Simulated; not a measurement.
# HfCl (sextet): correlated methods under varied settings at distance Hf1–Cl2 = 3.106 Å

What do other methods and options give for HfCl (sextet) at this geometry, and how long do they take?

Method: the settings change from run to run; program: unnamed code, Gaussian basis.

45 further runs of the same task are left out: 22 for a known fault of the program, 2 for a mislabelled method, 17 that didn't finish, 4 set aside as unsound or not needed.

### Step 1. The geometry

The geometry derives from a PBE0/def2-TZVP stationary point (not a proven minimum). One bond is set to the value named and the two fragments are kept rigid. No spin-orbit coupling is included. Elements past krypton take def2 core potentials.

2 atoms, charge 0, spin multiplicity 6.

Atoms are counted from 1 here; the program's logs count them from 0.

Bond lengths: Hf1–Cl2 3.106 Å.

### Step 2. HF/def2-SVP

in.yaml reads:

```yaml
crystal:
  periodic: [false, false, false]
  atoms:
    - {symbol: Hf, position_ang: [0.000000, 0.000000, 0.000000]}
    - {symbol: Cl, position_ang: [0.000000, 0.000000, 3.105600]}
basis:
  gaussian: {orbitals: def2-SVP}
magnetization: {spin_polarized: false, initial_magnetization: 5}
hamiltonian: {xc: hf}
output: {orbitals: {seedname: orbitals}}
```

On the command line:

```bash
$ dft run in.yaml --threads 1 --pin off --events-out ev --progress --plain --max-ram 2393MiB
```

Output:

```text
Functional definition: HF
  name "HF"
  cite "Fock, Z. Phys. 61, 126 (1930) doi:10.1007/BF01340294"
  parent pbe
  exchange = exact_x
  correlation = 0
482 factors; integrals over basis functions are off by at most 3.8e-4 eV
mean field evaluation 1: about -13784.8253 eV, gradient 1.0e1 eV
mean field evaluation 2: about -13784.8306 eV, gradient 1.0e1 eV
mean field evaluation 4: about -13785.8405 eV, gradient 1.2e0 eV
mean field evaluation 8: about -13786.0147 eV, gradient 6.5e-1 eV
mean field evaluation 16: about -13786.1294 eV, gradient 2.5e-1 eV
mean field evaluation 32: about -13786.2418 eV, gradient 6.2e-1 eV
mean field evaluation 64: about -13786.2620 eV, gradient 1.0e-5 eV
mean field evaluation 96: about -13785.5362 eV, gradient 4.2e0 eV
mean field evaluation 128: about -13786.2614 eV, gradient 6.5e-4 eV
mean field evaluation 160: about -13786.2133 eV, gradient 4.5e0 eV
mean field evaluation 192: about -13786.1823 eV, gradient 1.9e0 eV
mean field evaluation 224: about -13786.2614 eV, gradient 4.1e-2 eV
mean field evaluation 256: about -13785.6654 eV, gradient 6.3e-1 eV
mean field evaluation 288: about -13785.6083 eV, gradient 5.3e-1 eV
mean field evaluation 320: about -13785.4250 eV, gradient 4.7e-1 eV
mean field evaluation 352: about -13786.2590 eV, gradient 9.9e-2 eV
mean field evaluation 384: about -13786.1623 eV, gradient 1.4e-1 eV
mean field evaluation 416: about -13786.1213 eV, gradient 2.2e-1 eV
mean field evaluation 448: about -13785.5403 eV, gradient 1.0e0 eV
mean field evaluation 480: about -13786.1720 eV, gradient 3.8e-1 eV
mean field evaluation 512: about -13786.1634 eV, gradient 5.3e-1 eV
mean field evaluation 544: about -13785.9289 eV, gradient 5.0e-1 eV
mean field evaluation 576: about -13786.2620 eV, gradient 1.0e-5 eV
mean field -13786.26200210 eV, -506.6357839131 hartree, gradient 6.2e-6 eV, S^2 8.750000; 11 other end points of the search recorded, 0 dependent functions left out
reference -13786.26200210 eV, -506.6357839131 hartree; 17, 12 occupied and 33, 38 virtual orbitals, 482 factors
Total energy: -13786.26200210 eV, -506.6357839131 hartree
```

Run time: 4.9 s. Hardware: 1 thread of Arm Neoverse V1, shared host.

### Step 3. CASSCF(5,8)/def2-SVP

Changes to in.yaml since step 2:

```diff
@@ -8,3 +8,3 @@
 magnetization: {spin_polarized: false, initial_magnetization: 5}
-hamiltonian: {xc: hf}
-output: {orbitals: {seedname: orbitals}}
+correlation: {active_space: {window: {electrons: 5, orbitals: 8}, states: [{multiplicity: 6, weights: [0.5, 1, 1, 1]}]}}
+accuracy: high
```

The command is unchanged.

Output:

```text
Functional definition: HF
  name "HF"
  cite "Fock, Z. Phys. 61, 126 (1930) doi:10.1007/BF01340294"
  parent pbe
  exchange = exact_x
  correlation = 0
909 factors; integrals over basis functions are off by at most 3.5e-9 eV
mean field evaluation 1: about -13784.8250 eV, gradient 1.0e1 eV
mean field evaluation 2: about -13784.8308 eV, gradient 1.0e1 eV
mean field evaluation 4: about -13785.8408 eV, gradient 1.2e0 eV
mean field evaluation 8: about -13786.0150 eV, gradient 6.5e-1 eV
mean field evaluation 16: about -13786.1296 eV, gradient 2.4e-1 eV
mean field evaluation 32: about -13786.1420 eV, gradient 3.8e-1 eV
mean field evaluation 64: about -13786.2622 eV, gradient 2.9e-8 eV
mean field evaluation 96: about -13784.8250 eV, gradient 1.0e1 eV
mean field evaluation 128: about -13786.2616 eV, gradient 2.5e-8 eV
mean field evaluation 160: about -13786.2622 eV, gradient 3.0e-7 eV
mean field evaluation 192: about -13785.9536 eV, gradient 1.1e-1 eV
mean field evaluation 224: about -13786.2616 eV, gradient 3.0e-8 eV
mean field evaluation 256: about -13786.2616 eV, gradient 5.5e-1 eV
mean field evaluation 288: about -13786.1133 eV, gradient 7.1e-1 eV
mean field evaluation 320: about -13786.2633 eV, gradient 7.8e-2 eV
mean field evaluation 352: about -13785.8884 eV, gradient 1.1e0 eV
mean field evaluation 384: about -13785.7061 eV, gradient 3.9e-1 eV
mean field evaluation 416: about -13786.2551 eV, gradient 1.1e0 eV
mean field evaluation 448: about -13786.2620 eV, gradient 1.4e-2 eV
mean field evaluation 480: about -13786.2611 eV, gradient 1.6e-1 eV
mean field evaluation 512: about -13786.1640 eV, gradient 3.5e-3 eV
mean field evaluation 544: about -13786.1311 eV, gradient 1.6e-3 eV
mean field -13786.26215938 eV, -506.6357896931 hartree, gradient 2.9e-8 eV, S^2 8.750000; 23 other end points of the search recorded, 0 dependent functions left out
reference -13786.26215938 eV, -506.6357896931 hartree; 17, 12 occupied and 33, 38 virtual orbitals, 909 factors
state -13786.24914716 eV, -506.6353115028 hartree
state -13786.24758088 eV, -506.6352539429 hartree
state -13786.16043561 eV, -506.6320514134 hartree
state -13786.15076816 eV, -506.6316961412 hartree
an earlier search ended where averaged states of different weights were degenerate, so these states were given the mean of their weights and the orbitals were optimised with it; in the result, neighbours among these states lie up to 1.6e-3 eV apart
Total energy: -13786.19535708 eV, -506.6333347540 hartree
```

It took 30 s on 1 thread of Arm Neoverse V1, shared host.

From the report: 56 determinants; active occupations (of the averaged states) 1.00, 1.00, 0.77, 0.66, 0.66, 0.65, 0.26, 0.00.

### Step 4. BCCD on ROHF/def2-SVP

in.yaml reads:

```yaml
crystal:
  periodic: [false, false, false]
  atoms:
    - {symbol: Hf, position_ang: [0.000000, 0.000000, 0.000000]}
    - {symbol: Cl, position_ang: [0.000000, 0.000000, 3.105600]}
basis:
  gaussian: {orbitals: def2-SVP}
magnetization: {spin_polarized: false, initial_magnetization: 5}
correlation: {method: bccd, electrons: outside_noble_gas, diis_vectors: 1}
output: {forces: true}
```

The command is unchanged.

Output:

```text
Functional definition: HF
  name "HF"
  cite "Fock, Z. Phys. 61, 126 (1930) doi:10.1007/BF01340294"
  parent pbe
  exchange = exact_x
  correlation = 0
482 factors; integrals over basis functions are off by at most 3.8e-4 eV
mean field evaluation 1: about -13784.8253 eV, gradient 1.0e1 eV
mean field evaluation 2: about -13784.8306 eV, gradient 1.0e1 eV
mean field evaluation 4: about -13785.8405 eV, gradient 1.2e0 eV
mean field evaluation 8: about -13786.0147 eV, gradient 6.5e-1 eV
mean field evaluation 16: about -13786.1294 eV, gradient 2.5e-1 eV
mean field evaluation 32: about -13786.1349 eV, gradient 1.9e-1 eV
mean field evaluation 64: about -13786.1563 eV, gradient 1.3e-1 eV
mean field evaluation 96: about -13786.1424 eV, gradient 3.5e0 eV
mean field evaluation 128: about -13786.1639 eV, gradient 8.5e-3 eV
mean field evaluation 160: about -13786.2620 eV, gradient 7.4e-3 eV
mean field evaluation 192: about -13786.1638 eV, gradient 4.2e-2 eV
mean field evaluation 224: about -13786.2620 eV, gradient 2.7e-3 eV
mean field evaluation 256: about -13786.2614 eV, gradient 1.1e-6 eV
mean field evaluation 288: about -13785.9812 eV, gradient 3.2e-1 eV
mean field evaluation 320: about -13786.2571 eV, gradient 1.0e0 eV
mean field evaluation 352: about -13786.2609 eV, gradient 8.1e-2 eV
mean field evaluation 384: about -13785.9745 eV, gradient 6.9e-1 eV
mean field evaluation 416: about -13786.2549 eV, gradient 1.0e0 eV
mean field evaluation 448: about -13786.2614 eV, gradient 3.0e-3 eV
mean field evaluation 480: about -13785.5881 eV, gradient 1.1e0 eV
mean field evaluation 512: about -13786.1307 eV, gradient 9.1e-2 eV
mean field evaluation 544: about -13786.2614 eV, gradient 1.2e-2 eV
mean field evaluation 576: about -13785.9487 eV, gradient 9.4e-1 eV
mean field evaluation 608: about -13785.6705 eV, gradient 6.6e-2 eV
mean field evaluation 640: about -13785.7029 eV, gradient 2.0e-1 eV
mean field evaluation 672: about -13786.0461 eV, gradient 6.1e-1 eV
mean field evaluation 704: about -13785.6593 eV, gradient 4.0e-1 eV
mean field evaluation 736: about -13785.5910 eV, gradient 1.8e0 eV
mean field evaluation 768: about -13786.1006 eV, gradient 6.6e-1 eV
mean field evaluation 800: about -13785.4933 eV, gradient 1.6e-3 eV
mean field evaluation 832: about -13785.6014 eV, gradient 1.9e-3 eV
mean field evaluation 864: about -13785.9798 eV, gradient 4.0e-1 eV
mean field evaluation 896: about -13785.9774 eV, gradient 2.8e-1 eV
mean field evaluation 928: about -13785.9536 eV, gradient 1.3e-2 eV
mean field evaluation 960: about -13786.2620 eV, gradient 1.6e-3 eV
mean field evaluation 992: about -13786.0502 eV, gradient 1.0e0 eV
mean field evaluation 1024: about -13786.1636 eV, gradient 5.7e-2 eV
mean field evaluation 1056: about -13785.9792 eV, gradient 6.7e-3 eV
mean field evaluation 1088: about -13786.1213 eV, gradient 2.2e-1 eV
mean field evaluation 1120: about -13785.8002 eV, gradient 6.3e0 eV
mean field evaluation 1152: about -13785.9146 eV, gradient 8.4e-3 eV
mean field evaluation 1184: about -13785.9254 eV, gradient 1.1e-3 eV
mean field evaluation 1216: about -13786.1309 eV, gradient 1.9e-4 eV
mean field evaluation 1248: about -13785.8408 eV, gradient 1.7e-1 eV
mean field evaluation 1280: about -13785.8407 eV, gradient 6.6e-3 eV
mean field evaluation 1312: about -13786.2614 eV, gradient 5.2e-4 eV
mean field evaluation 1344: about -13785.9586 eV, gradient 3.7e-1 eV
mean field evaluation 1376: about -13785.5524 eV, gradient 1.4e-1 eV
mean field evaluation 1408: about -13785.7062 eV, gradient 9.8e-2 eV
mean field evaluation 1440: about -13785.5261 eV, gradient 3.0e-1 eV
mean field evaluation 1472: about -13785.6699 eV, gradient 5.1e-2 eV
mean field evaluation 1504: about -13786.2611 eV, gradient 1.9e-1 eV
mean field evaluation 1536: about -13785.6145 eV, gradient 1.3e-1 eV
mean field evaluation 1568: about -13785.4048 eV, gradient 6.7e-4 eV
mean field evaluation 1600: about -13785.5021 eV, gradient 1.3e-1 eV
mean field evaluation 1632: about -13785.5798 eV, gradient 2.0e-4 eV
mean field evaluation 1664: about -13785.4202 eV, gradient 3.8e-1 eV
mean field evaluation 1696: about -13785.4919 eV, gradient 2.0e0 eV
mean field evaluation 1728: about -13786.1524 eV, gradient 1.1e-1 eV
mean field evaluation 1760: about -13786.1309 eV, gradient 1.9e-2 eV
mean field evaluation 1792: about -13785.5467 eV, gradient 1.6e-1 eV
mean field evaluation 1824: about -13785.7064 eV, gradient 1.0e-1 eV
mean field evaluation 1856: about -13785.4902 eV, gradient 1.1e0 eV
mean field evaluation 1888: about -13785.9254 eV, gradient 3.9e-4 eV
mean field evaluation 1920: about -13786.2494 eV, gradient 3.1e-1 eV
mean field evaluation 1952: about -13785.5078 eV, gradient 1.0e0 eV
mean field evaluation 1984: about -13785.5523 eV, gradient 7.5e-1 eV
mean field evaluation 2016: about -13785.9758 eV, gradient 3.3e-1 eV
mean field evaluation 2048: about -13785.4879 eV, gradient 1.4e-1 eV
mean field evaluation 2080: about -13785.9146 eV, gradient 1.1e-2 eV
mean field evaluation 2112: about -13785.4338 eV, gradient 2.0e-1 eV
mean field evaluation 2144: about -13785.2668 eV, gradient 6.0e0 eV
mean field evaluation 2176: about -13786.2620 eV, gradient 6.3e-3 eV
mean field evaluation 2208: about -13786.2614 eV, gradient 7.1e-4 eV
mean field evaluation 2240: about -13785.5493 eV, gradient 9.4e-2 eV
mean field evaluation 2272: about -13785.5574 eV, gradient 1.7e-1 eV
mean field evaluation 2304: about -13786.1638 eV, gradient 1.6e-1 eV
mean field evaluation 2336: about -13785.9254 eV, gradient 9.4e-1 eV
mean field evaluation 2368: about -13785.4388 eV, gradient 4.0e0 eV
mean field evaluation 2400: about -13786.1185 eV, gradient 2.6e-1 eV
mean field evaluation 2432: about -13785.3626 eV, gradient 4.0e0 eV
mean field evaluation 2464: about -13786.1485 eV, gradient 2.9e-1 eV
mean field evaluation 2496: about -13785.9396 eV, gradient 1.1e-1 eV
mean field evaluation 2528: about -13785.9615 eV, gradient 2.9e-1 eV
mean field evaluation 2560: about -13784.1801 eV, gradient 8.0e0 eV
mean field evaluation 2592: about -13785.4947 eV, gradient 3.4e-4 eV
mean field evaluation 2624: about -13785.4032 eV, gradient 5.1e-1 eV
mean field evaluation 2656: about -13785.8313 eV, gradient 1.7e0 eV
mean field evaluation 2688: about -13785.7927 eV, gradient 5.9e-1 eV
mean field evaluation 2720: about -13785.4447 eV, gradient 4.2e-1 eV
mean field evaluation 2752: about -13785.8407 eV, gradient 6.2e-4 eV
mean field evaluation 2784: about -13784.9198 eV, gradient 4.5e-1 eV
mean field evaluation 2816: about -13785.0293 eV, gradient 5.0e0 eV
mean field evaluation 2848: about -13785.6510 eV, gradient 6.4e-4 eV
mean field evaluation 2880: about -13784.9875 eV, gradient 4.2e-4 eV
mean field -13786.26200210 eV, -506.6357839131 hartree, gradient 1.6e-6 eV, S^2 8.750000; 48 other end points of the search recorded, 0 dependent functions left out
mean field evaluation 2912: about -13786.4842 eV, gradient 2.5e-2 eV
mean field evaluation 2944: about -13786.3831 eV, gradient 2.4e-2 eV
mean field evaluation 2976: about -13786.4847 eV, gradient 2.2e-2 eV
mean field evaluation 3008: about -13786.4805 eV, gradient 1.3e0 eV
mean field evaluation 3040: about -13786.1839 eV, gradient 5.8e-1 eV
mean field evaluation 3072: about -13786.3951 eV, gradient 4.6e-2 eV
mean field evaluation 3104: about -13785.8329 eV, gradient 1.2e0 eV
mean field evaluation 3136: about -13785.8655 eV, gradient 8.3e-2 eV
mean field evaluation 3168: about -13786.4842 eV, gradient 3.0e-2 eV
determinant -13786.26200210 eV, -506.6357839131 hartree, with singles and doubles -13790.65185590 eV, -506.7971080647 hartree
determinant -13786.26140022 eV, -506.6357617945 hartree, with singles and doubles -13790.65153992 eV, -506.7970964528 hartree
determinant -13786.16390097 eV, -506.6321787633 hartree, with singles and doubles -13790.56198817 eV, -506.7938054866 hartree
determinant -13786.13089795 eV, -506.6309659247 hartree, with singles and doubles -13790.52875143 eV, -506.7925840589 hartree
determinant -13785.97921539 eV, -506.6253916932 hartree, with singles and doubles -13790.41905096 eV, -506.7885526411 hartree
determinant -13785.95356572 eV, -506.6244490852 hartree, with singles and doubles -13790.32835383 eV, -506.7852195829 hartree
determinant -13785.92543484 eV, -506.6234152944 hartree, with singles and doubles -13790.39675633 eV, -506.7877333286 hartree
determinant -13785.91459628 eV, -506.6230169848 hartree, with singles and doubles -13790.36326991 eV, -506.7865027254 hartree
determinant -13785.84074368 eV, -506.6203029519 hartree, with singles and doubles -13790.21830794 eV, -506.7811754712 hartree
determinant -13785.70681584 eV, -506.6153811943 hartree, with singles and doubles -13789.81608347 eV, -506.7663939944 hartree
determinant -13785.66980868 eV, -506.6140212065 hartree, with singles and doubles -13789.76826928 eV, -506.7646368555 hartree
determinant -13785.65096982 eV, -506.6133288910 hartree, with singles and doubles -13790.09367522 eV, -506.7765953031 hartree
determinant -13785.61453800 eV, -506.6119900464 hartree, with singles and doubles -13789.72881576 eV, -506.7631869654 hartree
determinant -13785.60143168 eV, -506.6115083978 hartree, with singles and doubles -13789.71264445 eV, -506.7625926807 hartree
determinant -13785.57977884 eV, -506.6107126707 hartree, with singles and doubles -13790.13763231 eV, -506.7782106966 hartree
determinant -13785.54632609 eV, -506.6094833050 hartree, with singles and doubles -13789.68068322 eV, -506.7614181271 hartree
determinant -13785.51654894 eV, -506.6083890150 hartree, with singles and doubles -13789.76912045 eV, -506.7646681353 hartree
determinant -13785.50308287 eV, -506.6078941457 hartree, with singles and doubles -13790.06007583 eV, -506.7753605483 hartree
determinant -13785.49473940 eV, -506.6075875291 hartree, with singles and doubles -13789.64296788 eV, -506.7600321137 hartree
determinant -13785.49328545 eV, -506.6075340975 hartree, with singles and doubles -13789.70816881 eV, -506.7624282037 hartree
determinant -13785.48796593 eV, -506.6073386086 hartree, with singles and doubles -13789.58129661 eV, -506.7577657365 hartree
determinant -13785.44166708 eV, -506.6056371571 hartree, with singles and doubles -13789.97480888 eV, -506.7722270457 hartree
determinant -13785.41632924 eV, -506.6047060087 hartree, with singles and doubles -13789.63465706 eV, -506.7597266970 hartree
determinant -13785.41615106 eV, -506.6046994608 hartree, with singles and doubles -13789.51345719 eV, -506.7552726837 hartree
determinant -13785.40484771 eV, -506.6042840702 hartree, with singles and doubles -13789.66460300 eV, -506.7608271900 hartree
determinant -13785.17332998 eV, -506.5957759507 hartree, with singles and doubles -13789.70900695 eV, -506.7624590050 hartree
determinant -13785.00155550 eV, -506.5894633548 hartree, with singles and doubles -13789.21112517 eV, -506.7441621870 hartree
determinant -13784.98751396 eV, -506.5889473379 hartree, with singles and doubles -13789.12477936 eV, -506.7409890369 hartree
determinant -13784.92357402 eV, -506.5865975886 hartree, with singles and doubles -13789.19163255 eV, -506.7434458464 hartree
determinant -13786.26200210 eV, -506.6357839131 hartree, with singles and doubles -13790.65224087 eV, -506.7971222123 hartree
determinant -13786.26140022 eV, -506.6357617945 hartree, with singles and doubles -13790.65193766 eV, -506.7971110695 hartree
determinant -13786.16390097 eV, -506.6321787633 hartree, with singles and doubles -13790.56594193 eV, -506.7939507845 hartree
determinant -13786.13089795 eV, -506.6309659247 hartree, with singles and doubles -13790.53348637 eV, -506.7927580646 hartree
determinant -13785.97921539 eV, -506.6253916932 hartree, with singles and doubles -13790.43752738 eV, -506.7892316370 hartree
determinant -13785.95356572 eV, -506.6244490852 hartree, with singles and doubles -13790.32887068 eV, -506.7852385769 hartree
determinant -13785.92543484 eV, -506.6234152944 hartree, with singles and doubles -13790.41594391 eV, -506.7884384592 hartree
determinant -13785.91459628 eV, -506.6230169848 hartree, with singles and doubles -13790.38627026 eV, -506.7873479726 hartree
determinant -13785.84074368 eV, -506.6203029519 hartree, with singles and doubles -13790.22015406 eV, -506.7812433148 hartree
determinant -13785.57977884 eV, -506.6107126707 hartree, with singles and doubles -13790.22624225 eV, -506.7814670516 hartree
9 core orbitals not correlated: weight in the atoms' cores, before any rotation towards them, 1.000 or more for the frozen orbitals, at most 0.000 for the correlated occupied ones
reference -13786.26200210 eV, -506.6357839131 hartree; 8, 3 occupied and 33, 38 virtual orbitals, 482 factors
second order -3.69959913 eV of doubles, -0.07463519 eV of singles
cycle   1  -4.39109772 eV  change   -8.6e-4 eV  update   1.9e-3
cycle   2  -4.39041615 eV  change    6.8e-4 eV  update   4.1e-4
cycle   3  -4.39024714 eV  change    1.7e-4 eV  update   1.7e-4
cycle   4  -4.39021225 eV  change    3.5e-5 eV  update   9.2e-5
cycle   5  -4.39020126 eV  change    1.1e-5 eV  update   6.5e-5
cycle   6  -4.39020434 eV  change   -3.1e-6 eV  update   4.0e-5
cycle   7  -4.39020586 eV  change   -1.5e-6 eV  update   2.2e-5
cycle   8  -4.39020742 eV  change   -1.6e-6 eV  update   1.3e-5
cycle   9  -4.39020670 eV  change    7.2e-7 eV  update   8.6e-6
cycle  10  -4.39020676 eV  change   -6.2e-8 eV  update   5.7e-6
cycle  11  -4.39020657 eV  change    1.9e-7 eV  update   3.8e-6
cycle  12  -4.39020692 eV  change   -3.5e-7 eV  update   2.6e-6
cycle  13  -4.39020705 eV  change   -1.3e-7 eV  update   1.8e-6
cycle  14  -4.39020719 eV  change   -1.4e-7 eV  update   1.3e-6
cycle  15  -4.39020723 eV  change   -4.4e-8 eV  update   9.7e-7
cycle  16  -4.39020730 eV  change   -6.7e-8 eV  update   7.2e-7
cycle  17  -4.39020734 eV  change   -4.0e-8 eV  update   5.4e-7
cycle  18  -4.39020735 eV  change   -1.3e-8 eV  update   4.2e-7
cycle  19  -4.39020737 eV  change   -1.6e-8 eV  update   3.3e-7
cycle  20  -4.39020736 eV  change    7.5e-9 eV  update   2.7e-7
cycle  21  -4.39020735 eV  change    1.6e-8 eV  update   2.1e-7
cycle  22  -4.39020736 eV  change   -1.8e-8 eV  update   1.7e-7
cycle  23  -4.39020732 eV  change    4.0e-8 eV  update   1.3e-7
cycle  24  -4.39020737 eV  change   -4.3e-8 eV  update   1.1e-7
cycle  25  -4.39020734 eV  change    2.7e-8 eV  update   9.4e-8
cycle  26  -4.39020737 eV  change   -3.3e-8 eV  update   7.9e-8
cycle  27  -4.39020734 eV  change    2.9e-8 eV  update   6.6e-8
cycle  28  -4.39020736 eV  change   -1.1e-8 eV  update   5.6e-8
cycle  29  -4.39020736 eV  change   -2.5e-9 eV  update   4.8e-8
cycle  30  -4.39020736 eV  change  -4.8e-10 eV  update   4.2e-8
cycle  31  -4.39020736 eV  change   6.8e-10 eV  update   3.8e-8
cycle   1  -4.39020733 eV  update   5.6e-8
cycle   2  -4.39020732 eV  change    1.7e-8 eV  update   3.3e-8
cycle   3  -4.39020731 eV  change    5.2e-9 eV  update   2.6e-8
cycle   4  -4.39020731 eV  change    2.5e-9 eV  update   2.2e-8
cycle   5  -4.39020731 eV  change   -1.4e-9 eV  update   1.3e-8
cycle   6  -4.39020731 eV  change   -1.7e-9 eV  update   8.6e-9
cycle   7  -4.39020731 eV  change  -8.6e-10 eV  update   6.4e-9
cycle   8  -4.39020731 eV  change  -6.5e-10 eV  update   5.3e-9
cycle   9  -4.39020731 eV  change  -3.0e-10 eV  update   4.6e-9
cycle  10  -4.39020731 eV  change  -2.3e-10 eV  update   3.9e-9
cycle  11  -4.39020731 eV  change  -2.3e-11 eV  update   3.4e-9
cycle  12  -4.39020731 eV  change  -5.8e-12 eV  update   2.8e-9
cycle  13  -4.39020731 eV  change   1.2e-10 eV  update   2.2e-9
cycle  14  -4.39020731 eV  change   6.1e-11 eV  update   1.7e-9
cycle  15  -4.39020731 eV  change   9.2e-11 eV  update   1.3e-9
the calculation of the forces begins
Total energy: -13790.65220941 eV, -506.7971210561 hartree
Atom 0 at     0.000000     0.000000     0.000000 Å, force     0.000000    -0.000000    -0.145817 eV/Å
Atom 1 at     0.000000     0.000000     3.105600 Å, force    -0.000000     0.000000     0.145817 eV/Å
Dipole moment:     0.000000    -0.000000     0.448979 e Å
```

Wall time 57 s (1 thread of Arm Neoverse V1, shared host).

From the report: correlation -4.3902 eV; largest double amplitude 0.05.

(Part 1 of 2 ends here.)
